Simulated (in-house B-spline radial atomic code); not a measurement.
# Am⁸⁺: excited configurations

Wanted: excitation energies of Am⁸⁺ as differences of total energies (ΔSCF).

Method: Dirac-Hartree-Fock, average of configuration, Fermi nucleus, basis-set limit. Code: in-house B-spline radial atomic code version 1.

## 1. Starting point

* element: americium (Z = 95)
* charge: +8
* electrons: 87
* configuration: [Xe] 4f14 5d10 5f3 6s2 6p4
* Hamiltonian: Dirac-Coulomb
* nucleus: Fermi, rms radius 5.905 fm

The outer shells:

[Xe] 4f14 5d10 5f3 6s2 6p4
```
[Xe] core
4f [↑↓][↑↓][↑↓][↑↓][↑↓][↑↓][↑↓]
5d [↑↓][↑↓][↑↓][↑↓][↑↓]
5f [↑ ][↑ ][↑ ][  ][  ][  ][  ]
6s [↑↓]
6p [↑↓][↑ ][↑ ]
```

The boxes draw the filling by Hund's rule, which heavy ions in jj coupling don't follow; these runs average over all states of the configuration.

The run's settings:

```ini
Z = 95
electrons = 87.0
configuration = [Xe] 4f14 5d10 5f3 6s2 6p4
hamiltonian = dirac
method = hf
spin_polarised = False
nucleus = fermi
rms_radius = 5.9048
mass_number = 243
atomic_mass = 243.061379889
speed_of_light = 137.035999084
```

This reference run was done before. Its total energy is -30467.132365 hartree, and its levels are (the highest eight at most):

| orbital | occupation | energy (eV) | <r> (bohr) |
| --- | --- | --- | --- |
| 5p3/2 | 4 | -360.88 | 0.7248 |
| 5d3/2 | 4 | -248.18 | 0.7956 |
| 5d5/2 | 6 | -237.32 | 0.8209 |
| 6s1/2 | 2 | -163.59 | 1.298 |
| 6p1/2 | 1.33333 | -138.42 | 1.390 |
| 6p3/2 | 2.66667 | -122.49 | 1.538 |
| 5f5/2 | 1.28571 | -119.52 | 1.050 |
| 5f7/2 | 1.71429 | -118.05 | 1.066 |

## 2. Configuration [Xe] 4f14 5d10 5f3 6s2 6p3 9d1

Changes to the settings of step 1:

```diff
@@ -2,3 +2,3 @@
 electrons = 87.0
-configuration = [Xe] 4f14 5d10 5f3 6s2 6p4
+configuration = [Xe] 4f14 5d10 5f3 6s2 6p3 9d1
 hamiltonian = dirac
```

Results of the run (chosen fields of its result record, rounded):

```text
{
  "status": "converged",
  "scf [iteration, energy, orbital gradient]": [
    [1, -30441.6239864, 2.0],
    [2, -30459.9708117, 0.489],
    [3, -30463.0733569, 0.14],
    [4, -30463.3311117, 0.049],
    [5, -30463.3607811, 0.0162],
    [6, -30463.363935, 0.0039],
    [7, -30463.3641829, 0.000279],
    [8, -30463.3641835, 4.29e-05],
    [9, -30463.3641835, 9.85e-07],
    [10, -30463.3641835, 1.24e-07]
  ],
  "energy [hartree]": {"total": -30463.3641835, "kinetic": 37900.2880476, "nuclear": -78772.8870979, "coulomb": 10896.8435212, "exact_exchange": -487.608654446},
  "breit [hartree]": {"gaunt": 47.27467, "retardation": -4.96703, "frequency_dependence": -1.175422},
  "qed [hartree]": {"self_energy": 39.00561, "uehling": -10.21736, "wichmann_kroll": 0.5640491},
  "total_with_corrections [hartree]": -30392.841162,
  "orbitals [hartree, bohr; first row names the columns]": [
    ["name", "occ", "eps", "<r>"],
    ["1s1/2", 2.0, -4631.8945, 0.013016],
    ["2s1/2", 2.0, -886.86267, 0.053774],
    ["2p1/2", 2.0, -855.39182, 0.043395],
    ["2p3/2", 4.0, -690.05293, 0.054004],
    ["3s1/2", 2.0, -233.04277, 0.14008],
    ["3p1/2", 2.0, -218.71495, 0.13146],
    ["3p3/2", 4.0, -179.92199, 0.15043],
    ["3d3/2", 4.0, -157.51805, 0.12966],
    ["3d5/2", 6.0, -149.84923, 0.13522],
    ["4s1/2", 2.0, -65.788026, 0.30354],
    ["4p1/2", 2.0, -59.216041, 0.30151],
    ["4p3/2", 4.0, -48.805852, 0.33734],
    ["4d3/2", 4.0, -38.364743, 0.33295],
    ["4d5/2", 6.0, -36.458104, 0.34368],
    ["5s1/2", 2.0, -19.022252, 0.62828],
    ["5p1/2", 2.0, -16.300108, 0.65122],
    ["5p3/2", 4.0, -13.725438, 0.72418],
    ["4f5/2", 6.0, -22.684535, 0.33042],
    ["4f7/2", 8.0, -22.180929, 0.33564],
    ["5d3/2", 4.0, -9.5815066, 0.7935],
    ["5d5/2", 6.0, -9.1818586, 0.81857],
    ["5f5/2", 1.2857, -4.8333084, 1.0366],
    ["5f7/2", 1.7143, -4.7787649, 1.0512],
    ["6s1/2", 2.0, -6.3756394, 1.2844],
    ["6p1/2", 1.0, -5.4754687, 1.3729],
    ["6p3/2", 2.0, -4.8734723, 1.5139],
    ["9d3/2", 0.4, -0.91697392, 7.1038],
    ["9d5/2", 0.6, -0.90727985, 7.1826]
  ],
  "sum_r [bohr^k]": {"-1": 829.3821, "1": 44.32857, "2": 87.66027},
  "energy_minus_base [hartree]": 3.76818167,
  "energy_minus_base_with_corrections [hartree]": 3.76254523
}
```

Wall time 1.4 s (1 thread, shared host).

energy_minus_base is the energy less that of the reference run.

## 3. Configuration [Xe] 4f13 5d10 5f3 6s2 6p4 8d1

Changes to the settings of step 2:

```diff
@@ -2,3 +2,3 @@
 electrons = 87.0
-configuration = [Xe] 4f14 5d10 5f3 6s2 6p3 9d1
+configuration = [Xe] 4f13 5d10 5f3 6s2 6p4 8d1
 hamiltonian = dirac
```

Results of the run:

```text
{
  "status": "converged",
  "scf [iteration, energy, orbital gradient]": [
    [1, -30420.5768735, 2.0],
    [2, -30442.2306012, 0.562],
    [3, -30446.5926809, 0.159],
    [4, -30446.9361317, 0.0566],
    [5, -30446.9716708, 0.0191],
    [6, -30446.9760483, 0.00469],
    [7, -30446.9764065, 0.000325],
    [8, -30446.9764074, 4.44e-05],
    [9, -30446.9764074, 1.19e-06],
    [10, -30446.9764074, 1.44e-07]
  ],
  "energy [hartree]": {"total": -30446.9764074, "kinetic": 37888.1611115, "nuclear": -78672.1701017, "coulomb": 10821.2594216, "exact_exchange": -484.226838848},
  "breit [hartree]": {"gaunt": 47.29138, "retardation": -4.970707, "frequency_dependence": -1.176817},
  "qed [hartree]": {"self_energy": 39.01483, "uehling": -10.21894, "wichmann_kroll": 0.5641393},
  "total_with_corrections [hartree]": -30376.4340018,
  "orbitals [hartree, bohr; first row names the columns]": [
    ["name", "occ", "eps", "<r>"],
    ["1s1/2", 2.0, -4632.9905, 0.013016],
    ["2s1/2", 2.0, -888.05751, 0.053776],
    ["2p1/2", 2.0, -856.56516, 0.043398],
    ["2p3/2", 4.0, -691.25011, 0.054008],
    ["3s1/2", 2.0, -234.32722, 0.14007],
    ["3p1/2", 2.0, -219.99341, 0.13145],
    ["3p3/2", 4.0, -181.19551, 0.15039],
    ["3d3/2", 4.0, -158.78266, 0.12963],
    ["3d5/2", 6.0, -151.11583, 0.13518],
    ["4s1/2", 2.0, -66.825207, 0.30277],
    ["4p1/2", 2.0, -60.247161, 0.30063],
    ["4p3/2", 4.0, -49.758204, 0.33609],
    ["4d3/2", 4.0, -39.301206, 0.33131],
    ["4d5/2", 6.0, -37.373966, 0.34188],
    ["5s1/2", 2.0, -19.51869, 0.62222],
    ["5p1/2", 2.0, -16.771077, 0.64387],
    ["5p3/2", 4.0, -14.118109, 0.71515],
    ["4f5/2", 5.5714, -23.699103, 0.3272],
    ["4f7/2", 7.4286, -23.187256, 0.33226],
    ["5d3/2", 4.0, -9.9127618, 0.78004],
    ["5d5/2", 6.0, -9.4937399, 0.80415],
    ["5f5/2", 1.2857, -5.0353822, 0.99911],
    ["5f7/2", 1.7143, -4.9730681, 1.0131],
    ["6s1/2", 2.0, -6.5230491, 1.2661],
    ["6p1/2", 1.3333, -5.5628293, 1.3495],
    ["6p3/2", 2.6667, -4.9297518, 1.4882],
    ["8d3/2", 0.4, -1.2916482, 4.9864],
    ["8d5/2", 0.6, -1.2753216, 5.0536]
  ],
  "sum_r [bohr^k]": {"-1": 828.322, "1": 42.81546, "2": 59.93536},
  "energy_minus_base [hartree]": 20.1559578,
  "energy_minus_base_with_corrections [hartree]": 20.1697055
}
```

Wall time 1.3 s (1 thread, shared host).

## 4. [Xe] 4f13 5d10 5f3 6s2 6p4 9s1

Changes to the settings of step 3:

```diff
@@ -2,3 +2,3 @@
 electrons = 87.0
-configuration = [Xe] 4f13 5d10 5f3 6s2 6p4 8d1
+configuration = [Xe] 4f13 5d10 5f3 6s2 6p4 9s1
 hamiltonian = dirac
```

Results of the run:

```text
{
  "status": "converged",
  "scf [iteration, energy, orbital gradient]": [
    [1, -30420.4256444, 2.0],
    [2, -30442.2956522, 0.56],
    [3, -30446.5252799, 0.16],
    [4, -30446.8647809, 0.0585],
    [5, -30446.9010663, 0.0189],
    [6, -30446.9053688, 0.00464],
    [7, -30446.9057056, 0.000301],
    [8, -30446.9057065, 3.65e-05],
    [9, -30446.9057065, 1.15e-06],
    [10, -30446.9057065, 1.31e-07]
  ],
  "energy [hartree]": {"total": -30446.9057065, "kinetic": 37888.2880975, "nuclear": -78669.9946282, "coulomb": 10819.0213972, "exact_exchange": -484.220572977},
  "breit [hartree]": {"gaunt": 47.29167, "retardation": -4.970715, "frequency_dependence": -1.176801},
  "qed [hartree]": {"self_energy": 39.01568, "uehling": -10.21918, "wichmann_kroll": 0.5641513},
  "total_with_corrections [hartree]": -30376.3623793,
  "orbitals [hartree, bohr; first row names the columns]": [
    ["name", "occ", "eps", "<r>"],
    ["1s1/2", 2.0, -4633.0166, 0.013016],
    ["2s1/2", 2.0, -888.08511, 0.053776],
    ["2p1/2", 2.0, -856.59232, 0.043398],
    ["2p3/2", 4.0, -691.2774, 0.054008],
    ["3s1/2", 2.0, -234.35447, 0.14007],
    ["3p1/2", 2.0, -220.02038, 0.13145],
    ["3p3/2", 4.0, -181.22236, 0.15039],
    ["3d3/2", 4.0, -158.80954, 0.12963],
    ["3d5/2", 6.0, -151.14268, 0.13518],
    ["4s1/2", 2.0, -66.852002, 0.30277],
    ["4p1/2", 2.0, -60.273467, 0.30063],
    ["4p3/2", 4.0, -49.784465, 0.33609],
    ["4d3/2", 4.0, -39.327232, 0.33131],
    ["4d5/2", 6.0, -37.399969, 0.34188],
    ["5s1/2", 2.0, -19.544783, 0.62218],
    ["5p1/2", 2.0, -16.796308, 0.64387],
    ["5p3/2", 4.0, -14.143322, 0.71516],
    ["4f5/2", 5.5714, -23.725256, 0.3272],
    ["4f7/2", 7.4286, -23.213396, 0.33226],
    ["5d3/2", 4.0, -9.9375925, 0.78004],
    ["5d5/2", 6.0, -9.5185374, 0.80414],
    ["5f5/2", 1.2857, -5.0598761, 0.99885],
    ["5f7/2", 1.7143, -4.9975321, 1.0129],
    ["6s1/2", 2.0, -6.5477118, 1.2655],
    ["6p1/2", 1.3333, -5.5857107, 1.3493],
    ["6p3/2", 2.6667, -4.9523623, 1.4881],
    ["9s1/2", 1.0, -1.2111149, 5.6297]
  ],
  "sum_r [bohr^k]": {"-1": 828.2991, "1": 43.4158, "2": 66.94014},
  "energy_minus_base [hartree]": 20.2266586,
  "energy_minus_base_with_corrections [hartree]": 20.2413279
}
```

It took 1.3 s on 1 thread, shared host.

(Part 1 of 2 ends here.)
